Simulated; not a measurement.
**ScTa6: one candidate of a structure search**

Aim: relax a trial structure of ScTa6 and see where it ends.

Program: an electronic-structure code. Level of theory: DFT PBE, scalar-relativistic, plane waves, PAW. These are calculated values, not measurements.

## 1. The structure to begin with

Symmetry: Pm-3m, No. 221, cubic system. The conventional cell has a = 4.822 Å, b = 4.822 Å, c = 4.822 Å, α = 90.00°, β = 90.00°, γ = 90.00°. Sc (site symmetry m-3m) is surrounded by 24 Ta at 3.54 Å. Ta (site symmetry 4mm) has 5 Ta at 1.93 to 2.05 Å as nearest neighbours.

As a file:

```cif
data_structure
_symmetry_space_group_name_H-M 'P 1'
_symmetry_Int_Tables_number 1
_cell_length_a 4.8220
_cell_length_b 4.8220
_cell_length_c 4.8220
_cell_angle_alpha 90.000
_cell_angle_beta 90.000
_cell_angle_gamma 90.000
_cell_volume 112.12
loop_
_atom_site_label
_atom_site_type_symbol
_atom_site_fract_x
_atom_site_fract_y
_atom_site_fract_z
_atom_site_occupancy
Sc1 Sc 0.00000 0.00000 0.00000 1
Ta1 Ta 0.80013 0.50000 0.50000 1
Ta2 Ta 0.19987 0.50000 0.50000 1
Ta3 Ta 0.50000 0.50000 0.80013 1
Ta4 Ta 0.50000 0.50000 0.19987 1
Ta5 Ta 0.50000 0.19987 0.50000 1
Ta6 Ta 0.50000 0.80013 0.50000 1
```

A structure generator made this guess: species swapped into a database cell of NdB6 (Pm-3m, No. 221), with Sc on the Nd sites and Ta on the B sites. Its size is a rough estimate.

## 2. The guess as it stands, on a coarse mesh

input.yaml reads:

```yaml
crystal:
  lattice:
    - [4.8219728, 0.0, 0.0]
    - [0.0, 4.8219728, 0.0]
    - [0.0, 0.0, 4.8219728]
  atoms:
    - { symbol: Sc, position: [0.0, 0.0, 0.0] }
    - { symbol: Ta, position: [0.80013388, 0.5, 0.5] }
    - { symbol: Ta, position: [0.19986612, 0.5, 0.5] }
    - { symbol: Ta, position: [0.5, 0.5, 0.80013388] }
    - { symbol: Ta, position: [0.5, 0.5, 0.19986612] }
    - { symbol: Ta, position: [0.5, 0.19986612, 0.5] }
    - { symbol: Ta, position: [0.5, 0.80013388, 0.5] }
basis:
  ecutwfc: 420
kpoints:
  mp_grid: { grid: [4, 4, 4] }
hamiltonian:
  xc: pbe
scf:
  occupations: { method: gaussian, width: 0.1 }
  lower_state_search: "off"
output:
  forces: true
  stress: true
  eigenvalues: true
```

Command:

```console
$ dft run input.yaml --threads 1 --pin off --max-ram 2048MiB --backend cpu --events-out ev --progress --plain --runs-dir out
```

What it wrote, shortened:

```text
[...]
SCF converged after 9 iterations
Free energy (F): -61658.277312 eV
[...]
E sigma→0 (E₀):  -61658.266637 eV
Entropy (-TS):   -0.021349 eV (-3.050 meV/atom)
Fermi energy:    20.293234 eV
[...]
--- Forces (eV/Å), atoms counted from 1 ---
  atom   1  Sc     0.00000000    -0.00000000     0.00000000
  atom   2  Ta    26.98201014    -0.00000000     0.00000000
  atom   3  Ta   -26.98201014     0.00000000     0.00000000
  atom   4  Ta    -0.00000000    -0.00000000    26.98201014
  atom   5  Ta    -0.00000000     0.00000000   -26.98201014
  atom   6  Ta    -0.00000000   -26.98201014     0.00000000
  atom   7  Ta     0.00000000    26.98201014     0.00000000
[...]
--- Stress (GPa, compression-positive) ---
      244.977635       0.000000       0.000000
        0.000000     244.977635       0.000000
        0.000000       0.000000     244.977635
  P = ⅓ Tr σ = 244.9776 GPa (2449.776 kbar)
--- Band table (eV; the first three rows and the last of 10) ---
[...]
```

Wall time 5.5 s (1 thread of Arm Neoverse V1, shared host); peak memory 0.38 GiB.

The probe gives pressure 245.0 GPa, largest force 26.98 eV/Å, gap on this mesh none (metal). A cheap, loose relaxation comes first.

[end of part 1 of 4]
